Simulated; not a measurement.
# SnO2: interstitial Si, part 2 of 4

Aim: put interstitial Si into a supercell of SnO2, relax it, and see where its spin, its levels and any extra charge sit.

DFT PBE, scalar-relativistic, plane waves, PAW.

## (4) The neutral defect

Contents of input.yaml:

```yaml
crystal:
  lattice:
    - [-5.175256, 5.175256, 5.175256]
    - [5.175256, -5.175256, 5.175256]
    - [5.175256, 5.175256, -5.175256]
  atoms:
    - { symbol: Sn, position: [0.5068089418, 0.3060951029, 0.2589005032], spin: 0.2 }
    - { symbol: Sn, position: [0.0014005016, 0.7569384502, 0.2580925362] }
    - { symbol: Sn, position: [0.0022449112, 0.220081152, 0.7493916859] }
    - { symbol: Sn, position: [0.5095319964, 0.753134982, 0.7483533611], spin: 0.2 }
    - { symbol: Sn, position: [0.7534781099, 0.2543387218, -0.0074904303], spin: 0.2 }
    - { symbol: Sn, position: [0.1551089045, 0.6515220932, -0.0360843535], spin: 0.2 }
    - { symbol: Sn, position: [0.2505801575, 0.254057878, 0.5037900669] }
    - { symbol: Sn, position: [0.7532346329, 0.7548587361, 0.5045308494] }
    - { symbol: Sn, position: [0.7769428128, 0.0129524978, 0.2654980459], spin: 0.2 }
    - { symbol: Sn, position: [0.2448814859, 0.4979088733, 0.2715904881] }
    - { symbol: Sn, position: [0.2605441706, 0.0095721369, 0.7373936188], spin: 0.2 }
    - { symbol: Sn, position: [0.7340892228, 0.4874576741, 0.7418417391] }
    - { symbol: Sn, position: [0.002144457, -0.0042751598, -0.0049397096] }
    - { symbol: Sn, position: [0.507856524, 0.5147067213, 0.0071017831] }
    - { symbol: Sn, position: [0.4989065822, 0.0037294269, 0.4904049289] }
    - { symbol: Sn, position: [0.0011074962, 0.499778722, 0.4985820252] }
    - { symbol: O, position: [0.0088441327, 0.0806994661, 0.2472019118] }
    - { symbol: O, position: [0.4941122705, 0.5713235384, 0.2526095181] }
    - { symbol: O, position: [0.5124413768, 0.1100850725, 0.7417122729], spin: 0.2 }
    - { symbol: O, position: [-0.0350357066, 0.5836501051, 0.7151213828] }
    - { symbol: O, position: [0.0984157694, 0.2513779764, 0.015569046] }
    - { symbol: O, position: [0.5900929472, 0.763437499, 0.0035123316], spin: 0.2 }
    - { symbol: O, position: [0.589126254, 0.2564099175, 0.4913826862] }
    - { symbol: O, position: [0.098860192, 0.7524384826, 0.5022867325] }
    - { symbol: O, position: [0.2964930765, 0.0412004932, 0.1046905784], spin: 0.2 }
    - { symbol: O, position: [0.7553596813, 0.5063265802, 0.0758854213] }
    - { symbol: O, position: [0.7459095417, -0.0017057317, 0.5862778449] }
    - { symbol: O, position: [0.2538274173, 0.5118865725, 0.5904451917] }
    - { symbol: O, position: [0.6249485959, 0.1295804407, 0.1461814867], spin: 0.2 }
    - { symbol: O, position: [0.1569817352, 0.6507047118, 0.1899015487] }
    - { symbol: O, position: [0.1461754894, 0.1384203492, 0.6325817273] }
    - { symbol: O, position: [0.673094967, 0.6668176077, 0.6670254948] }
    - { symbol: O, position: [0.3461902094, 0.3545022419, 0.3612691196] }
    - { symbol: O, position: [0.8281073724, 0.8288063103, 0.3310712266] }
    - { symbol: O, position: [0.8746004118, 0.3635642531, 0.8506571671] }
    - { symbol: O, position: [0.3588399942, 0.8656702157, 0.8405960244], spin: 0.2 }
    - { symbol: O, position: [0.2524121299, 0.0012849706, 0.4032505353] }
    - { symbol: O, position: [0.7620582359, 0.512816962, 0.3908096119] }
    - { symbol: O, position: [0.7544274478, 0.0042386109, 0.9112266168], spin: 0.2 }
    - { symbol: O, position: [0.2386950757, 0.4652492657, 0.8909107069] }
    - { symbol: O, position: [0.4212286026, 0.2595371327, -0.0115210253], spin: 0.2 }
    - { symbol: O, position: [0.9387786913, 0.7482568431, -9.1141e-05] }
    - { symbol: O, position: [0.9237078987, 0.2529661492, 0.5054556356] }
    - { symbol: O, position: [0.4232424899, 0.7591278311, 0.5061886294] }
    - { symbol: O, position: [-0.0168453188, 0.3843616499, 0.2492330801] }
    - { symbol: O, position: [0.5202191656, 0.9199187729, 0.2540184812], spin: 0.2 }
    - { symbol: O, position: [0.495387892, 0.4216736416, 0.7512278278] }
    - { symbol: O, position: [0.0113529409, 0.9319627069, 0.7514418008] }
    - { symbol: Si, position: [0.4143597166, -0.0636879635, 0.063325497], spin: 0.2 }
magnetization:
  spin_polarized: true
basis:
  ecutwfc: 420
  fft_grid_basis: typed
kpoints:
  mp_grid: { grid: [2, 2, 2] }
hamiltonian:
  xc: pbe
  pseudopotentials: { kind: paw }
scf:
  occupations: { method: gaussian, width: 0.05 }
output:
  forces: true
  stress: false
  eigenvalues: true
  bader: true
  write_density: true
  volumetric_format: npy
  populations: true
```

Started as:

```bash
> dft run input.yaml --threads 4 --pin off --max-ram 10240MiB --backend cpu --events-out ev --progress --plain --runs-dir out
```

Log:

```text
Warning: RAYON_NUM_THREADS=4 ignored (pool sized by the plan → 4); use --threads N
Engine: dft, x86_64-unknown-linux-gnu
Pseudopotentials: kind: paw
Pseudopotential: Sn, paw, valence charge 14, recommended cutoff 420 eV (normal), Sn.paw
Pseudopotential: O, paw, valence charge 6, recommended cutoff 420 eV (normal), O.paw
Pseudopotential: Si, paw, valence charge 4, recommended cutoff 420 eV (normal), Si.paw
Functional definition: PBE
  parameter kappa = 0.804
  parameter beta = 0.06672455060314922
  exchange = pbe_x(kappa = kappa, mu = beta*pi^2/3)
  correlation = pbe_c(beta = beta)
Crystal: 49 atoms, lattice volume = 554.441 Å³
Basis set: ecut = 420 eV, 10833 PW (Γ), exchange–correlation on 120×120×120 points (8 copies of the dense FFT grid, shifted against one another)
Bands: 261, of which v1, the nominal top of the filled ones, is band 210 counted from 1 (209 counted from 0)
Symmetry: 1 space group operations
Space group: P1 (ITA 1), of the structure as read, at distance tolerance 8.2e-5 Å
Magnetic group: BNS 1.1 (UNI 1), of the structure as read, at distance tolerance 8.2e-5 Å
k-points: 8
Non-local potential: Sn, projectors of the file, l = 0: 2, l = 1: 2, l = 2: 2, l = 3: 2
Non-local potential: O, projectors of the file, l = 0: 2, l = 1: 2, l = 2: 1
Non-local potential: Si, projectors of the file, l = 0: 2, l = 1: 2, l = 2: 2
PAW form: soft (Blöchl's): semilocal exchange-correlation on the pseudo side does not see the compensation charge
PAW one-centre angular grid: Sn, 590 points (default); XC on 64 Gauss nodes
PAW one-centre angular grid: O, 110 points (default); XC on 64 Gauss nodes
PAW one-centre angular grid: Si, 110 points (default); XC on 64 Gauss nodes
Initial density: superposition of atomic densities (chi_scale 0.1, normalization cell, long waves kept (reshape's long-wave potential 0.11 eV rms))
Starting moments: Σ|m| = 3 μB on 15 of 49 sites
Initial wavefunctions: pseudopotential atomic-orbital guess
Functional: x = pbe(κ = 0.804, μ = 0.2195149727645171), c = pbe(β = 0.06672455060314922)
SCF iter   1: F=—  HF=-115180.897793 eV  |F-HF|=—  |Δ(HF+E_count)|=         —  Δρ=4.65e-2 (↑4.00e-2 ↓4.65e-2)  dr2=3.02e1  dr2_m=3.92e-1  M=0.107 μB ∫|m|=0.360 μB  β_m=0.30  ethr=3.10e-3  ⟨swp⟩=5.1  Hψ=15334  notcnv=0  defer=364
preconditioner: auto → Kerker (q_TF=auto, 2.605 Å⁻¹)  [metal: Δε(μ)=0.012 eV  Ē_g=19.691 eV  σ=0.050 eV  W_gap=0.14  n_scr=176 (ndim 8)  ℏωp=32.3 eV  f_vac=0.000  D(μ)=4.02/eV (n_scr^D=12)]
spin=Collinear: Kerker preconditioning applied to the charge; magnetization (m = ρ↑ − ρ↓) channel mixes plain (no charge-response kernel on spin).
SCF iter   2: F=—  HF=-115176.395300 eV  |F-HF|=—  |Δ(HF+E_count)|=    4.50e0  Δρ=3.17e-2 (↑2.76e-2 ↓3.17e-2)  dr2=1.36e1  dr2_m=2.03e-1  M=0.082 μB ∫|m|=0.285 μB  β_m=0.30  ethr=3.10e-3  ⟨swp⟩=2.0  Hψ=4895  notcnv=0  defer=729
SCF iter   3: F=—  HF=-115173.299828 eV  |F-HF|=—  |Δ(HF+E_count)|=    3.10e0  Δρ=1.33e-2 (↑1.33e-2 ↓1.32e-2)  dr2=2.07e0  dr2_m=1.07e-1  M=0.067 μB ∫|m|=0.233 μB  β_m=0.30  ethr=3.10e-3  ⟨swp⟩=2.4  Hψ=5696  notcnv=0  defer=729
[... 5 lines left out ...]
spin-set hold released at iteration 7 (site moments contracting): the magnetisation degrees of freedom join the quasi-Newton model from the next iteration; the mixer history was flushed
[... 6 lines left out ...]
SCF iter  14: F=—  HF=-115173.037775 eV  |F-HF|=—  |Δ(HF+E_count)|=   2.98e-7  Δρ=3.73e-6 (↑3.73e-6 ↓3.32e-6)  dr2=5.96e-7  dr2_m=5.66e-9  M=0.000 μB ∫|m|=0.000 μB  β_m=0.89  ethr=7.37e-10  ⟨swp⟩=2.1  Hψ=5457  notcnv=0  defer=721
SCF iter  15: F=—  HF=-115173.037775 eV  |F-HF|=—  |Δ(HF+E_count)|=  7.42e-10  Δρ=1.68e-6 (↑1.68e-6 ↓1.61e-6)  dr2=1.37e-7  dr2_m=1.23e-9  M=0.000 μB ∫|m|=0.000 μB  β_m=0.94  ethr=1.42e-10  ⟨swp⟩=2.0  Hψ=4962  notcnv=0  defer=721
SCF iter  16: F=-115173.037775 eV  HF=-115173.037775 eV  |F-HF|=5.39e-8  |Δ(HF+E_count)|=   8.47e-9  Δρ=1.63e-6 (↑1.59e-6 ↓1.63e-6)  dr2=6.38e-8  dr2_m=9.29e-11  M=0.000 μB ∫|m|=0.000 μB  ethr=2.38e-11  ⟨swp⟩=13.1  Hψ=20497  notcnv=0
SCF 1 converged in 16 iterations: F = -115173.037775 eV  dr2 = 6.38e-8
WARN: the starting moments were not kept: the SCF closed with an absolute magnetisation of 2.2e-5 μB, where they sum to 3 μB in size (15 sites). That is at most 0.1 of that sum. Measured as dr2_m measures the in/out step, that magnetisation stands 2.2e-11 eV from none, at or under the dr2_threshold of 1.0e-7 eV: it is no larger than a step whose dr2_m would equal this threshold. The system may hold no moment; this SCF shows only that its start led to no more than that. To try another start: raise the starting moments (crystal.atoms[].spin, magnetization.per_species, magnetization.initial_magnetization, or on a non-collinear deck that types none of these the spinor_matrix: blocks that start its atoms; where the total moment is fixed, keep their sum and leave initial_magnetization as it is; typed ones take the place of any that the run laid by itself, positive ones on a crystal's lanthanoids without a Hubbard term where scf.initial_density.shell_occupations: [] is typed) or, if the notice of its spin-set hold's release reads "site moments contracting" or "site moments show no strong build", lengthen the hold (scf.mixing.spin_hold: { on: { confirm: 4 } }). Each may lead to a state that holds a moment. A second SCF, from the converged charge density, with the starting moments and any scf.initial_density.shell_occupations laid on it anew, would have followed, and was not run: the deck does not ask for one (magnetization.retry_lost_moments is false, the default). To let it run, set magnetization.retry_lost_moments: true and run the deck again, where that key's refused combinations let it; where memory then withholds it, that run's warning says so.
SCF converged after 16 iterations
Magnetization: 0.0000 μB (210.0000 up, 210.0000 down)
Absolute magnetization: 0.0000 μB (∫|ρ↑−ρ↓|, with the PAW one-centre terms)
Spin contamination: 0.0000 ħ² per cell (⟨S²⟩ above its minimum at these occupations)
Per-site moments (μB) at R_I (Å): [(-3.0558676339122265e-8, 0.8225211348097454), (8.083152599042728e-8, 0.854476040978562), (7.598931400822628e-9, 0.8400071655049137), (-4.938747582935842e-8, 0.8553060060231126), (-5.713761876596611e-8, 0.8599790124065964), (-6.802139702331843e-8, 0.8343394126294589), (1.5122748375475142e-8, 0.8407724766747834), (5.021803820448646e-8, 0.8599802288922134), (-1.996517103393091e-8, 0.8380424696806079), (3.292682740284448e-8, 0.8287344604565071), (-6.496469474788217e-8, 0.8391404986629474), (3.686913510413192e-8, 0.843294286966851), (6.112377668717859e-8, 0.8578647178595336), (1.2269230404828369e-8, 0.8590999811229411), (-1.5886256763801246e-8, 0.855215293781772), (2.7976386896120335e-8, 0.8297806551330181), (-2.6059338651439075e-7, 0.8422332502950333), (-3.9651720276973475e-7, 0.8840994243612083), (1.2863434923745725e-6, 0.8560828716852025), (-1.6776671534066365e-7, 0.8297806551330181), (1.0435854761029329e-7, 0.8578647178595336), (1.1999795752599085e-6, 0.8725996701601141), (-5.813029729755952e-8, 0.843294286966851), (-1.0530226092230286e-7, 0.860619314672342), (2.8032793436203887e-7, 0.693774902743461), (-6.493751254180345e-7, 0.8679887981493621), (3.27592417326643e-8, 0.8400071655049137), (-5.8652886901020595e-9, 0.8607817596875444), (3.790126863169653e-7, 0.731371698954149), (-1.953983604458174e-7, 0.8287344604565071), (-5.251294953575583e-8, 0.8391404986629474), (-1.322098881386615e-7, 0.8599802288922134), (2.5481074748147792e-8, 0.8356311578358566), (-2.181172974674721e-7, 0.8506179250424561), (-1.043360370703617e-7, 0.8853643533255917), (2.2196461941038594e-7, 0.7048036688659528), (-1.0909447604820851e-7, 0.855215293781772), (-1.5037913026110748e-7, 0.8225211348097454), (1.1287411242802266e-6, 0.8648027950491598), (-1.923504164863806e-7, 0.8428372326836246), (1.1770398979692864e-6, 0.8590999811229411), (-4.1707692316271596e-7, 0.8736746452434818), (1.5084316142107043e-7, 0.8380424696806079), (-2.584071291083529e-7, 0.8553060060231126), (-8.955631569884857e-8, 0.8453335850063759), (5.930784805215888e-7, 0.7171949963614174), (3.9329237580326625e-8, 0.8498843516989169), (-7.192599288451644e-9, 0.867406322298744), (-8.110072156317037e-8, 0.693774902743461)]
Free energy (F): -115173.037775 eV
Harris-Foulkes:  -115173.037775 eV  (|F-HF|=5.39e-8)
Internal energy: -115173.032277 eV  (E = F + TS)
E sigma→0 (E₀):  -115173.035026 eV
Entropy (-TS):   -0.005499 eV (-0.112 meV/atom)
Fermi energy:    13.351554 eV
--- Per-component energies (eV) ---
  E_band       = -455.279074
  E_kinetic    = 8718.734532
  E_local      = -20132.484145  (includes V_loc(G=0)·N_el)
  E_nonlocal   = 1090.456876
  E_hartree    = 10759.812364
  E_xc         = -8511.221641
  E_vxc        = -4578.005072  (∫ρ·V_xc dr)
  E_paw        = -71912.232275  (= ΣΔE_a)
  E_vpaw       = -7073.685031  (= ΣTr[D̂ρ^β])
  E_aug_tail   = 0.077929  (compensation charges beyond the density's cutoff)
  E_ewald      = -35186.175916
  E_smearing   = -0.005499  (= −TS)
  E_closure    = 0.000000  (closes the sum)
  Σ components = -115173.037775   (vs F -115173.037775, Δ=0.00e0)
--- Forces (eV/Å), atoms counted from 1 ---
  atom   1  Sn    -0.01738997     0.01230638    -0.00147089
  atom   2  Sn    -0.00124478     0.00582605     0.00329096
  atom   3  Sn     0.01773353     0.00068308     0.01358521
  atom   4  Sn     0.00638039    -0.00743894    -0.01217693
  atom   5  Sn    -0.00819326    -0.00564299     0.00507139
  atom   6  Sn    -0.02274411     0.00464170    -0.00286972
  atom   7  Sn     0.00294056     0.00439457     0.00081133
  atom   8  Sn     0.00888815     0.00375946    -0.00542265
  atom   9  Sn     0.00939500    -0.02084622    -0.00933952
  atom  10  Sn     0.00370380    -0.00568310    -0.00232096
  atom  11  Sn    -0.00660808     0.00305582     0.00678800
  atom  12  Sn     0.00440354     0.01066530     0.00575633
  atom  13  Sn     0.00837749    -0.01811057     0.00087333
  atom  14  Sn     0.00121607    -0.00123637     0.01137424
  atom  15  Sn    -0.01250643    -0.00883044     0.00780974
  atom  16  Sn    -0.00332844     0.01297919    -0.00511965
  atom  17  O     -0.00864154     0.00104429    -0.00445911
  atom  18  O     -0.00514391     0.01717095     0.00005635
  atom  19  O      0.00324615    -0.00113256     0.00255663
  atom  20  O     -0.00762119    -0.01130453    -0.00016167
  atom  21  O      0.00014922    -0.00353121    -0.00376502
  atom  22  O      0.01364053    -0.01164182    -0.00650595
  atom  23  O     -0.00486816    -0.01448759     0.00420848
  atom  24  O      0.00335755    -0.00399642     0.00248075
  atom  25  O      0.02951954    -0.01553729    -0.00018248
  atom  26  O     -0.00347981     0.00057860    -0.00199418
  atom  27  O      0.00852432    -0.00332299    -0.00110548
  atom  28  O     -0.00486611     0.00199836     0.00272754
  atom  29  O      0.00694958     0.00034241     0.01896955
  atom  30  O      0.00683180    -0.00046710    -0.00648762
  atom  31  O      0.00067486     0.00729402    -0.00477093
  atom  32  O      0.00201109    -0.00236509     0.00306193
  atom  33  O     -0.00894330     0.00282426     0.00128046
  atom  34  O     -0.00100681     0.00466129     0.00145812
  atom  35  O     -0.00392472    -0.00368183    -0.00965612
  atom  36  O      0.00146160     0.01692517     0.00023789
  atom  37  O     -0.00542959    -0.00171681    -0.00036162
  atom  38  O     -0.00306382    -0.00471427    -0.00556070
  atom  39  O     -0.00452089     0.00443546     0.00741027
  atom  40  O     -0.00280425    -0.00090392    -0.00118195
  atom  41  O      0.00235165     0.00601660    -0.01567265
  atom  42  O      0.00726819    -0.00703575    -0.00420082
  atom  43  O     -0.00159737     0.00375076    -0.00241328
  atom  44  O     -0.00396020    -0.00007643    -0.00234429
  atom  45  O      0.00628179    -0.00050445     0.00096298
  atom  46  O     -0.02981954     0.00338111    -0.00733453
  atom  47  O      0.00497009    -0.00550616    -0.00081394
  atom  48  O      0.00217535     0.01167253     0.00907336
  atom  49  Si     0.00923863     0.01930813     0.00788470
  max |Σ_I F_I| component: 3.69e-5 eV/Å
--- Band table (eV; the first three rows and the last of 16) ---
[... 4 lines left out ...]
--- Löwdin populations: 49 sites ---
  site symbol       q [e]    m [muB]
     0     Sn     12.3542    -0.0000
     1     Sn     12.3448     0.0000
     2     Sn     12.3648     0.0000
     3     Sn     12.3451    -0.0000
     4     Sn     12.4261    -0.0000
     5     Sn     12.7540    -0.0000
     6     Sn     12.3345     0.0000
     7     Sn     12.3637     0.0000
     8     Sn     12.3428    -0.0000
     9     Sn     12.3441     0.0000
    10     Sn     12.3430    -0.0000
    11     Sn     12.3644     0.0000
    12     Sn     12.3873     0.0000
    13     Sn     12.3584    -0.0000
    14     Sn     12.3453    -0.0000
    15     Sn     12.3279     0.0000
    16      O      6.7790    -0.0000
    17      O      6.7709    -0.0000
    18      O      6.7865     0.0000
    19      O      6.7976    -0.0000
    20      O      6.7881     0.0000
    21      O      6.7802     0.0000
    22      O      6.8034    -0.0000
    23      O      6.7981    -0.0000
    24      O      6.7725     0.0000
    25      O      6.7725    -0.0000
    26      O      6.7805     0.0000
    27      O      6.7820    -0.0000
    28      O      6.7560     0.0000
    29      O      6.7950    -0.0000
    30      O      6.7840    -0.0000
    31      O      6.7884    -0.0000
    32      O      6.7861     0.0000
    33      O      6.7818    -0.0000
    34      O      6.7758    -0.0000
    35      O      6.7701     0.0000
    36      O      6.7871    -0.0000
    37      O      6.7817    -0.0000
    38      O      6.7842     0.0000
    39      O      6.8015    -0.0000
    40      O      6.7949     0.0000
    41      O      6.7620    -0.0000
    42      O      6.7959     0.0000
    43      O      6.7868    -0.0000
    44      O      6.7880    -0.0000
    45      O      6.7648     0.0000
    46      O      6.7842     0.0000
    47      O      6.7708    -0.0000
    48     Si      2.6815    -0.0000
  spilling = 0.005160 (of n_electrons = 420.000000)
--- Bader charges: 49 sites ---
  site symbol  charge [e]  shift [e]    m [muB]
     0     Sn      2.3956     0.0122     0.0000
     1     Sn      2.4019     0.0123     0.0000
     2     Sn      2.3896     0.0119     0.0000
     3     Sn      2.4022     0.0120     0.0000
     4     Sn      2.2878     0.0088     0.0000
     5     Sn      1.5429     0.0111     0.0000
     6     Sn      2.4118     0.0125     0.0000
     7     Sn      2.3727     0.0114     0.0000
     8     Sn      2.3868     0.0125     0.0000
     9     Sn      2.4034     0.0126     0.0000
    10     Sn      2.4022     0.0123     0.0000
    11     Sn      2.3786     0.0122     0.0000
    12     Sn      2.3353     0.0098     0.0000
    13     Sn      2.3872     0.0114     0.0000
    14     Sn      2.4026     0.0119     0.0000
    15     Sn      2.4302     0.0139     0.0000
    16      O     -1.2274     0.0066     0.0000
    17      O     -1.2342     0.0039     0.0000
    18      O     -1.2269     0.0063     0.0000
    19      O     -1.2353     0.0083     0.0000
    20      O     -1.2256     0.0057     0.0000
    21      O     -1.2290     0.0049     0.0000
    22      O     -1.2446     0.0056     0.0000
    23      O     -1.2404     0.0064     0.0000
    24      O     -1.4523     0.0003     0.0000
    25      O     -1.2109     0.0055     0.0000
    26      O     -1.2211     0.0068     0.0000
    27      O     -1.2304     0.0056     0.0000
    28      O     -1.4205     0.0012     0.0000
    29      O     -1.2506     0.0084     0.0000
    30      O     -1.2251     0.0079     0.0000
    31      O     -1.2423     0.0065     0.0000
    32      O     -1.2296     0.0085     0.0000
    33      O     -1.2368     0.0068     0.0000
    34      O     -1.2479     0.0038     0.0000
    35      O     -1.4369     0.0011     0.0000
    36      O     -1.2270     0.0059     0.0000
    37      O     -1.2180     0.0075     0.0000
    38      O     -1.2220     0.0056     0.0000
    39      O     -1.2556     0.0074     0.0000
    40      O     -1.2350     0.0060     0.0000
    41      O     -1.2224     0.0040     0.0000
    42      O     -1.2400     0.0057     0.0000
    43      O     -1.2260     0.0060     0.0000
    44      O     -1.2277     0.0066     0.0000
    45      O     -1.4130     0.0014     0.0000
    46      O     -1.2336     0.0067     0.0000
    47      O     -1.2254     0.0049     0.0000
    48     Si      2.8830     0.0132     0.0000
  estimated error of the sums over rays = 5.4e-4 e
```

Wall time 2.5 min (4 threads of Intel Xeon Platinum 8488C (Sapphire Rapids), shared host); peak memory 3.9 GiB.

Density of the defect cell less that of the perfect one in a lattice plane of the grid's cell (edges 8.96 and 8.96 Å, at 0.507 of the third edge), which holds Sn and O.

Values in e/Å³, 12 rows by 12 columns:
```
 0.06 -0.01  0.00  0.07  0.03 -0.23 -0.01  0.01 -0.22  0.08  0.01  0.09
-0.02 -0.48 -0.11  0.02 -0.04 -0.08  0.25  0.01 -0.03 -0.36 -0.16  0.04
-0.35 -1.20  1.64  0.04 -0.41 -0.24  0.49  0.02 -0.02  0.08  0.06 -0.01
-0.09  0.82  0.22  0.00 -0.14  0.01  0.02 -0.01  0.15  0.43  0.06  0.00
-0.73 -0.11  0.00 -0.02  0.00  0.01 -0.01 -0.05  0.00  0.13  0.36 -0.01
-0.73  0.69 -0.16 -0.10  0.03  0.02  0.01 -0.01  0.01  0.20  0.15 -0.44
 0.91  0.07 -0.02  0.19  0.04  0.07  0.02  0.02  0.01  0.01  0.00  0.07
-0.06 -0.01 -0.09 -1.06  1.82  0.37  0.12  0.45 -0.16 -0.02 -0.03 -0.23
 0.10  0.01 -1.11 -8.72  9.04  0.38  0.68 -0.30 -0.67 -0.03 -0.08 -0.14
 0.28  0.24 -0.45 -0.26  0.36  0.06  0.08 -0.29 -0.05  0.00  0.07  0.44
 0.51  0.50  0.00 -0.08  0.11  0.01 -0.11  0.50  0.02  0.00  0.05  0.18
 0.17  0.06  0.00  0.30  0.41 -0.53 -0.87  1.02 -0.12  0.15  0.10  0.11
```
Columns run along the first of these edges and rows up along the second, over one cell in 12 and 12 even steps from the bottom left corner. Atoms in the plane (fractional): Sn at (0.31, 0.26), Sn at (0.75, 0.75), Sn at (0.51, 0.01), Sn at (0.00, 0.49), O at (0.57, 0.25), O at (0.11, 0.74), O at (0.92, 0.25), O at (0.42, 0.75).

(Continued in part 3 of 4.)
